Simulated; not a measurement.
# NiI2: the structure under pressure, part 2 of 4

The task, for NiI2: follow the structure under pressure.

DFT PBE+U+D3(BJ), scalar-relativistic, plane waves, PAW.

**3. Relaxing cell and atoms: 5 GPa**

The COD entry's cell or inner coordinates are ideal or old and differ from later refinements, so a difference from it is no clean test against experiment.

It takes the final geometry of step 2.

input.yaml reads:

```yaml
crystal:
  lattice:
    - [3.9197146707, 0.0, 0.0]
    - [-1.9598573354, 3.3945722687, -5.568e-07]
    - [0.0, 2.2630460146, 12.8836479071]
  atoms:
    - { symbol: Ni, position: [0.0, 0.0, 0.0], spin: 2.0 }
    - { symbol: Ni, position: [0.5, 0.0, 0.5], spin: -2.0 }
    - { symbol: I, position: [0.3730089356, 0.7460178713, 0.8809729425] }
    - { symbol: I, position: [0.8730089903, 0.7460179807, 0.3809727756] }
    - { symbol: I, position: [0.1269910097, 0.2539820193, 0.6190272244] }
    - { symbol: I, position: [0.6269910644, 0.2539821287, 0.1190270575] }
magnetization:
  spin_polarized: true
scf:
  occupations: { method: gaussian, width: 0.02 }
output:
  forces: true
  stress: true
  populations: true
hamiltonian:
  dispersion: d3bj
  hubbard: { sites: [{ species: Ni, l: d, u_eff: 3.0 }] }
  xc: pbe
relax:
  f_tol: 0.01
  cell: { stress_tol: 0.05, p_target: 5 }
kpoints:
  mp_grid: { grid: [9, 9, 3] }
```

Launch:

```console
dft run input.yaml --threads 4 --pin off --max-ram 10240MiB --backend cpu --events-out ev --progress --plain --runs-dir out
```

Standard output:

```text
Warning: the atoms were moved onto the symmetric positions of the space group found under crystal.symmetry.tolerance 1.0e-5 (fractional; no operation is sought that the atoms, as they stand in a round, miss by more than twice it, and no atom is moved by as much as it), and the run uses the moved positions. Before a round's move an operation carried an atom to 9.93e-7 Å from where it should land, the largest such distance. Atom 3 (counting from 0) moved farthest, by 5.73e-7 Å; the longest move in fractions of the cell, of whichever atom, is 0.01 of the tolerance, in 1 round. To run the atoms as typed, lower crystal.symmetry.tolerance until the operations that they miss are no longer found, or set crystal.symmetry.detect: false (a key that needs symmetry detection or time reversal refuses this as the deck is read). The positions used, in the order of the run's atom list: position: [0.0, 0.0, 0.0]; position: [0.5, 0.0, 0.5]; position: [0.3730090191666666, 0.7460180383333332, 0.8809729425]; position: [0.8730090748, 0.7460181496, 0.3809727756]; position: [0.1269909252, 0.2539818504, 0.6190272244]; position: [0.6269909808333334, 0.2539819616666667, 0.1190270575]; The lattice was moved too: crystal.lattice misses the space group found at crystal.symmetry.tolerance 1.0e-5 in a digit that the deck types, which is why this is a warning: making the lattice exact moves one of its numbers by a whole unit of that number's last typed decimal, or more. The operation that it misses by the most changes a squared length by the fraction 5.85e-7. The run uses the lattice that is a stretch of the typed one, with no rotation, onto the one that keeps every operation to a double's rounding (on a very oblique basis the stretch itself rounds by more); the deck's lattice vector that moved farthest moved by 2.24e-6 Å. To run the lattice as typed, set crystal.symmetry.detect: false, as for the atoms. crystal.lattice made exact, in Å and degrees: [[3.919714548467612, 2.886747129908001e-11, -5.070648257725557e-12], [-1.959857274258806, 3.3945723745419687, 6.757209746688636e-9], [-7.893003904809878e-18, 2.263048224067799, 12.883648282803298]]. Pasted over the deck's crystal.lattice, beside positions in fractional coordinates, it runs the same cell (given as lengths and angles, that cell in the form's own orientation, a rigid turn of the misfit's size from the one run here, for which a checkpoint.post_process_only pass over this run's state can be refused: where this run relaxes nothing, give such a pass this deck's own crystal.lattice, as typed; behind a relaxation, as crystal.lattice, the state's own cell, identity.cell in its checkpoint.json), and a matrix so pasted ends this notice, except on a very skew basis of the lattice, where the rounding of the pasted numbers themselves can read as a misfit: the cell is then moved again, and that move is told again. The lattice as run is in this notice's lattice.as_run_ang field (Run.prep()["deck_notices"] in Python, the deck_notice line of an events file, deck_notices of dft run --dry-run=json, or deck_notices in record.json in the deck's checkpoint.write directory).
[... 141 lines left out ...]
[... 2 lines left out ...]
spin=Collinear: Kerker preconditioning applied to the charge; magnetization (m = ρ↑ − ρ↓) channel mixes plain (no charge-response kernel on spin).
[... 6 lines left out ...]
spin-set hold released at iteration 6 (site moments contracting): the magnetisation degrees of freedom join the quasi-Newton model from the next iteration; the mixer history was flushed
[... 11 lines left out ...]
SCF 1 converged in 17 iterations: F = -41731.976992 eV  dr2 = 3.88e-8
a single-point calculation of the run's input, under the relaxation's own `scf.mixing.negative_modes` where the relaxation goes by `scf.lower_state_search: light` itself or types `scf.max_iter`, was made at the relaxed geometry, from the atoms, in 17 SCF iterations in all. It converged +0.0 meV from the relaxation's final energy, with moments (1.26, -1.26, 0.17, -0.17, -0.17, 0.17 Bohr magnetons, atom by atom), which does not count as lower, and the relaxation's result stands. No further magnetic order was relaxed to its end, and one can end lower (see `relax.adjacent_minimum`).
SCF converged after 10 iterations
Magnetization: 0.0000 μB (52.0000 up, 52.0000 down)
Absolute magnetization: 3.7887 μB (∫|ρ↑−ρ↓|, with the PAW one-centre terms)
Spin contamination: 1.8756 ħ² per cell (⟨S²⟩ above its minimum at these occupations)
Per-site moments (μB) at R_I (Å): [(1.2599006460092417, 1.099565327260593), (-1.2599001964702383, 1.0995654574462064), (0.1723461679954051, 1.099565327260593), (-0.17234635645138846, 1.0995654574462064), (-0.1723463564513887, 1.0995654574462068), (0.17234616799540467, 1.099565327260593)]
Free energy (F): -41731.976992 eV
Harris-Foulkes:  -41731.976992 eV  (|F-HF|=7.28e-12)
Internal energy: -41731.976992 eV  (E = F + TS)
E sigma→0 (E₀):  -41731.976992 eV
Fermi energy:    10.882040 eV
--- Per-component energies (eV) ---
  E_band       = -2105.678646
  E_kinetic    = 1322.889282
  E_local      = -16816.943478  (includes V_loc(G=0)·N_el)
  E_nonlocal   = 924.027588
  E_hartree    = 7976.568129
  E_xc         = -681.309760
  E_vxc        = -732.545075  (∫ρ·V_xc dr)
  E_hubbard    = 1.676197  (on-site DFT+U / exact-exchange correction)
  E_vhub       = -22.710940  (the Hubbard potential's part of the band-sum identity)
  E_paw        = -22534.748033  (= ΣΔE_a)
  E_vpaw       = -2733.533160  (= ΣTr[D̂ρ^β])
  E_aug_tail   = 0.000958  (compensation charges beyond the density's cutoff)
  E_ewald      = -11921.676142
  E_disp       = -2.461732  (pairwise vdW)
  E_smearing   = -0.000000  (= −TS)
  E_closure    = -0.000000  (closes the sum)
  Σ components = -41731.976992   (vs F -41731.976992, Δ=0.00e0)
--- Forces (eV/Å), atoms counted from 1 ---
  atom   1  Ni     0.00000000     0.00000000     0.00000000
  atom   2  Ni    -0.00000000     0.00000000     0.00000000
  atom   3  I     -0.00000000     0.00000047    -0.00312812
  atom   4  I     -0.00000000     0.00000046    -0.00312378
  atom   5  I      0.00000000    -0.00000046     0.00312378
  atom   6  I      0.00000000    -0.00000047     0.00312812
  max |Σ_I F_I| component: 8.67e-19 eV/Å
--- Stress (GPa, compression-positive) ---
        5.029232      -0.000000      -0.000000
       -0.000000       5.029195       0.000004
       -0.000000       0.000004       5.012192
  P = ⅓ Tr σ = 5.0235 GPa (50.235 kbar)
--- Band table (eV; the first three rows and the last of 140) ---
[... 4 lines left out ...]
--- Relaxed structure (5 steps of the walk, 5 accepted, 1 SCFs on fresh bases) ---
  F+E_penalty+E_count = -41731.97699161 eV   max|allowed force component| = 3.128e-3 eV/Å   (the final SCF, on the basis selected at the relaxed cell)
  cell:  # Å, volume = 149.1500 Å³
    - [3.7992763214014222, 2.7980481437916644e-11, -4.914846125022939e-12]
    - [-1.8996381607249428, 3.290270355232772, 1.123186587645556e-6]
    - [-7.198166178868459e-13, 2.1935177844702305, 11.931380948311169]
  atoms:
    - { symbol: Ni, position: [5.236208431686843e-20, 1.0472416863414501e-19, -1.5708625473073634e-19] }
    - { symbol: Ni, position: [0.5, 1.1102230246251565e-16, 0.5] }
    - { symbol: I, position: [0.37564743044196236, 0.7512948608839247, 0.8730580195966815] }
    - { symbol: I, position: [0.8756474463679711, 0.7512948927359421, 0.3730579734878826] }
    - { symbol: I, position: [0.12435255363202902, 0.24870510726405803, 0.6269420265121175] }
    - { symbol: I, position: [0.6243525695580376, 0.2487051391160755, 0.1269419804033185] }
--- Löwdin populations: 6 sites ---
  site symbol       q [e]    m [muB]
     0     Ni     17.3467     1.2006
     1     Ni     17.3467    -1.2006
     2      I     17.1962     0.3317
     3      I     17.1962    -0.3317
     4      I     17.1962    -0.3317
     5      I     17.1962     0.3317
  spilling = 0.005018 (of n_electrons = 104.000000)
```

It took 2 min on 4 threads of Intel Xeon 6975P-C (Granite Rapids), shared host; peak memory 2.1 GiB.

The steps of the relaxation:

| step | energy from step 1 (eV/cell) | largest force component (eV/Å) | pressure (GPa) | volume (Å³) |
| --- | --- | --- | --- | --- |
| 1 | 0.0000 | 0.0005 | -0.01 | 171.43 |
| 2 | 0.2984 | 0.1398 | 4.86 | 149.68 |
| 3 | 0.3062 | 0.1151 | 4.97 | 148.52 |
| 4 | 0.2818 | 0.1112 | 5.21 | 149.27 |
| 5 | 0.2833 | 0.0031 | 5.02 | 149.15 |
| 6 | 0.2887 | 0.0031 | 5.02 | 149.15 |
| 6 | 0.2887 | 0.0031 | 5.02 | 149.15 |

Step 1 is the start. Step 6 repeats the geometry before it on a plane-wave basis chosen anew for that cell, so its energy need not be comparable with the rows above.

«Before» is this run's own start.

|  | before | after | change |
| --- | --- | --- | --- |
| a (Å) | 3.920 | 3.799 | -3.1 % |
| b (Å) | 3.920 | 3.799 | -3.1 % |
| c (Å) | 13.081 | 12.131 | -7.3 % |
| α (°) | 81.38 | 80.99 | -0.5 % |
| volume (Å³/atom) | 28.57 | 24.86 | -13.0 % |
| shortest distance (Å) | 2.734 | 2.666 | -2.5 % |
| space group (0.01 Å) | R-3m | R-3m | same |

Site by site:

```tsv
atom	moment in the atom's sphere (μB)	Löwdin electrons
Ni1	1.26	17.35
Ni2	-1.26	17.35
I3	0.17	17.20
I4	-0.17	17.20
I5	-0.17	17.20
I6	0.17	17.20
```

The Löwdin counts miss 0.52 of the 104 electrons, which the atomic orbitals do not span, so they are no charges.

**4. Relaxing cell and atoms: 10 GPa**

It takes the final geometry of step 3.

input.yaml reads:

```yaml
crystal:
  lattice:
    - [3.7992763214, 0.0, 0.0]
    - [-1.8996381607, 3.2902703552, 1.1232e-06]
    - [0.0, 2.1935177845, 11.9313809483]
  atoms:
    - { symbol: Ni, position: [0.0, 0.0, 0.0], spin: 2.0 }
    - { symbol: Ni, position: [0.5, 0.0, 0.5], spin: -2.0 }
    - { symbol: I, position: [0.3756474304, 0.7512948609, 0.8730580196] }
    - { symbol: I, position: [0.8756474464, 0.7512948927, 0.3730579735] }
    - { symbol: I, position: [0.1243525536, 0.2487051073, 0.6269420265] }
    - { symbol: I, position: [0.6243525696, 0.2487051391, 0.1269419804] }
magnetization:
  spin_polarized: true
scf:
  occupations: { method: gaussian, width: 0.02 }
output:
  forces: true
  stress: true
  populations: true
hamiltonian:
  dispersion: d3bj
  hubbard: { sites: [{ species: Ni, l: d, u_eff: 3.0 }] }
  xc: pbe
relax:
  f_tol: 0.01
  cell: { stress_tol: 0.05, p_target: 10 }
kpoints:
  mp_grid: { grid: [9, 9, 3] }
```

Launch:

```console
dft run input.yaml --threads 4 --pin off --max-ram 10240MiB --backend cpu --events-out ev --progress --plain --runs-dir out
```

Standard output:

```text
Warning: the atoms were moved onto the symmetric positions of the space group found under crystal.symmetry.tolerance 1.0e-5 (fractional; no operation is sought that the atoms, as they stand in a round, miss by more than twice it, and no atom is moved by as much as it), and the run uses the moved positions. Before a round's move an operation carried an atom to 1.19e-6 Å from where it should land, the largest such distance. Atom 3 (counting from 0) moved farthest, by 6.86e-7 Å; the longest move in fractions of the cell, of whichever atom, is 0.02 of the tolerance, in 1 round. To run the atoms as typed, lower crystal.symmetry.tolerance until the operations that they miss are no longer found, or set crystal.symmetry.detect: false (a key that needs symmetry detection or time reversal refuses this as the deck is read). The positions used, in the order of the run's atom list: position: [0.0, 0.0, 0.0]; position: [0.5, 0.0, 0.5]; position: [0.37564732679999996, 0.7512946536, 0.8730580196]; position: [0.8756473421666667, 0.7512946843333334, 0.3730579735]; position: [0.1243526578333333, 0.24870531566666665, 0.6269420265]; position: [0.6243526732, 0.24870534640000003, 0.1269419804]; The lattice was moved too: crystal.lattice misses the space group found at crystal.symmetry.tolerance 1.0e-5 in a digit that the deck types, which is why this is a warning: making the lattice exact moves one of its numbers by a whole unit of that number's last typed decimal, or more. The operation that it misses by the most changes a squared length by the fraction 1.24e-6. The run uses the lattice that is a stretch of the typed one, with no rotation, onto the one that keeps every operation to a double's rounding (on a very oblique basis the stretch itself rounds by more); the deck's lattice vector that moved farthest moved by 4.39e-6 Å. To run the lattice as typed, set crystal.symmetry.tolerance under 1.23e-6, the least fraction by which an operation that the lattice misses changes a squared length (the same key also sets how far an atom may lie from its image, so lowering it can lose operations that the atoms keep only within it), or set crystal.symmetry.detect: false, as for the atoms. crystal.lattice made exact, in Å and degrees: [[3.799276635981489, 0.0, 0.0], [-1.8996383179907446, 3.290270082764653, -1.9489710929906576e-8], [0.0, 2.1935134591845595, 11.931380186507603]]. Pasted over the deck's crystal.lattice, beside positions in fractional coordinates, it runs the same cell (given as lengths and angles, that cell in the form's own orientation, a rigid turn of the misfit's size from the one run here, for which a checkpoint.post_process_only pass over this run's state can be refused: where this run relaxes nothing, give such a pass this deck's own crystal.lattice, as typed; behind a relaxation, as crystal.lattice, the state's own cell, identity.cell in its checkpoint.json), and a matrix so pasted ends this notice, except on a very skew basis of the lattice, where the rounding of the pasted numbers themselves can read as a misfit: the cell is then moved again, and that move is told again. The lattice as run is in this notice's lattice.as_run_ang field (Run.prep()["deck_notices"] in Python, the deck_notice line of an events file, deck_notices of dft run --dry-run=json, or deck_notices in record.json in the deck's checkpoint.write directory).
[... 142 lines left out ...]
[... 2 lines left out ...]
spin=Collinear: Kerker preconditioning applied to the charge; magnetization (m = ρ↑ − ρ↓) channel mixes plain (no charge-response kernel on spin).
[... 6 lines left out ...]
spin-set hold released at iteration 6 (site moments contracting): the magnetisation degrees of freedom join the quasi-Newton model from the next iteration; the mixer history was flushed
[... 12 lines left out ...]
SCF 1 converged in 18 iterations: F = -41731.459462 eV  dr2 = 1.35e-8
a single-point calculation of the run's input, under the relaxation's own `scf.mixing.negative_modes` where the relaxation goes by `scf.lower_state_search: light` itself or types `scf.max_iter`, was made at the relaxed geometry, from the atoms, in 18 SCF iterations in all. It converged +0.0 meV from the relaxation's final energy, with moments (1.18, -1.18, 0.16, -0.16, -0.16, 0.16 Bohr magnetons, atom by atom), which does not count as lower, and the relaxation's result stands. No further magnetic order was relaxed to its end, and one can end lower (see `relax.adjacent_minimum`).
SCF converged after 9 iterations
Magnetization: 0.0000 μB (52.0000 up, 52.0000 down)
Absolute magnetization: 3.6181 μB (∫|ρ↑−ρ↓|, with the PAW one-centre terms)
Spin contamination: 1.7860 ħ² per cell (⟨S²⟩ above its minimum at these occupations)
Per-site moments (μB) at R_I (Å): [(1.1843369865458062, 1.0797357525299702), (-1.1843367414401458, 1.0797356814970815), (0.16420141890311396, 1.0797357525299702), (-0.16420145892053156, 1.0797356814970815), (-0.16420145892053178, 1.0797356814970815), (0.16420141890311407, 1.0797357525299718)]
Free energy (F): -41731.459462 eV
Harris-Foulkes:  -41731.459462 eV  (|F-HF|=0.00e0)
Internal energy: -41731.459462 eV  (E = F + TS)
E sigma→0 (E₀):  -41731.459462 eV
Fermi energy:    12.330197 eV
--- Per-component energies (eV) ---
  E_band       = -1973.097800
  E_kinetic    = 1330.199999
  E_local      = -16069.509934  (includes V_loc(G=0)·N_el)
  E_nonlocal   = 924.369930
  E_hartree    = 7667.541028
  E_xc         = -684.416017
  E_vxc        = -736.800466  (∫ρ·V_xc dr)
  E_hubbard    = 1.781176  (on-site DFT+U / exact-exchange correction)
  E_vhub       = -22.646508  (the Hubbard potential's part of the band-sum identity)
  E_paw        = -22534.912686  (= ΣΔE_a)
  E_vpaw       = -2733.793496  (= ΣTr[D̂ρ^β])
  E_aug_tail   = 0.001002  (compensation charges beyond the density's cutoff)
  E_ewald      = -12363.853468
  E_disp       = -2.660491  (pairwise vdW)
  E_smearing   = -0.000000  (= −TS)
  E_closure    = 0.000000  (closes the sum)
  Σ components = -41731.459462   (vs F -41731.459462, Δ=0.00e0)
--- Forces (eV/Å), atoms counted from 1 ---
  atom   1  Ni     0.00000000     0.00000000     0.00000000
  atom   2  Ni    -0.00000000     0.00000000     0.00000000
  atom   3  I      0.00000000    -0.00000365    -0.00354879
  atom   4  I      0.00000000    -0.00000367    -0.00355109
  atom   5  I     -0.00000000     0.00000367     0.00355109
  atom   6  I     -0.00000000     0.00000365     0.00354879
  max |Σ_I F_I| component: 4.24e-22 eV/Å
--- Stress (GPa, compression-positive) ---
       10.035601       0.000000      -0.000000
        0.000000      10.035651       0.000047
       -0.000000       0.000047      10.017246
  P = ⅓ Tr σ = 10.0295 GPa (100.295 kbar)
--- Band table (eV; the first three rows and the last of 140) ---
[... 4 lines left out ...]
--- Relaxed structure (6 steps of the walk, 6 accepted, 1 SCFs on fresh bases) ---
  F+E_penalty+E_count = -41731.45946157 eV   max|allowed force component| = 3.551e-3 eV/Å   (the final SCF, on the basis selected at the relaxed cell)
  cell:  # Å, volume = 137.8490 Å³
    - [3.7162211889556787, 6.147525693541975e-22, -2.3561238652575854e-17]
    - [-1.8581105944778393, 3.2183477189448175, 4.776527787344353e-6]
    - [-7.39921765365904e-17, 2.1455826043046575, 11.525748117101262]
  atoms:
    - { symbol: Ni, position: [6.057718923362348e-20, 1.211543784672472e-19, -1.8173960671053359e-19] }
    - { symbol: Ni, position: [0.49999999999999994, -5.551115123125783e-17, 0.49999999999999994] }
    - { symbol: I, position: [0.3766963217997864, 0.7533926435995729, 0.8699120429337202] }
    - { symbol: I, position: [0.8766963137700424, 0.7533926275400848, 0.3699120697405439] }
    - { symbol: I, position: [0.1233036862299575, 0.2466073724599151, 0.6300879302594559] }
    - { symbol: I, position: [0.6233036782002132, 0.2466073564004264, 0.13008795706628] }
--- Löwdin populations: 6 sites ---
  site symbol       q [e]    m [muB]
     0     Ni     17.3932     1.1226
     1     Ni     17.3932    -1.1226
     2      I     17.1593     0.3300
     3      I     17.1593    -0.3300
     4      I     17.1593    -0.3300
     5      I     17.1593     0.3300
  spilling = 0.005542 (of n_electrons = 104.000000)
```

Wall time 2.4 min (4 threads of Intel Xeon 6975P-C (Granite Rapids), shared host); peak memory 1.9 GiB.

Relaxation path:

| step | E - E(step 1) (eV/cell) | largest force component (eV/Å) | pressure (GPa) | volume (Å³) |
| --- | --- | --- | --- | --- |
| 1 | 0.0000 | 0.0031 | 5.02 | 149.15 |
| 2 | 1.1513 | 0.7624 | 13.55 | 130.49 |
| 3 | 0.4228 | 0.0257 | 9.21 | 139.47 |
| 4 | 0.4766 | 0.0775 | 9.57 | 138.54 |
| 5 | 0.5111 | 0.0448 | 10.03 | 137.92 |
| 6 | 0.5144 | 0.0036 | 10.02 | 137.85 |
| 7 | 0.5175 | 0.0036 | 10.03 | 137.85 |
| 7 | 0.5175 | 0.0036 | 10.03 | 137.85 |

Step 1 is the start. Step 7 repeats the geometry before it on a plane-wave basis chosen anew for that cell, so its energy need not be comparable with the rows above.

«Before» is this run's own start.

|  | before | after | change |
| --- | --- | --- | --- |
| a (Å) | 3.799 | 3.716 | -2.2 % |
| b (Å) | 3.799 | 3.716 | -2.2 % |
| c (Å) | 12.131 | 11.724 | -3.4 % |
| α (°) | 80.99 | 80.88 | -0.1 % |
| volume (Å³/atom) | 24.86 | 22.97 | -7.6 % |
| shortest distance (Å) | 2.666 | 2.618 | -1.8 % |
| space group (0.01 Å) | R-3m | R-3m | same |

Per atom:

```tsv
atom	moment in the atom's sphere (μB)	Löwdin electrons
Ni1	1.18	17.39
Ni2	-1.18	17.39
I3	0.16	17.16
I4	-0.16	17.16
I5	-0.16	17.16
I6	0.16	17.16
```

The Löwdin counts miss 0.58 of the 104 electrons, which the atomic orbitals do not span, so they are no charges.

(Part 2 of 4 ends here.)
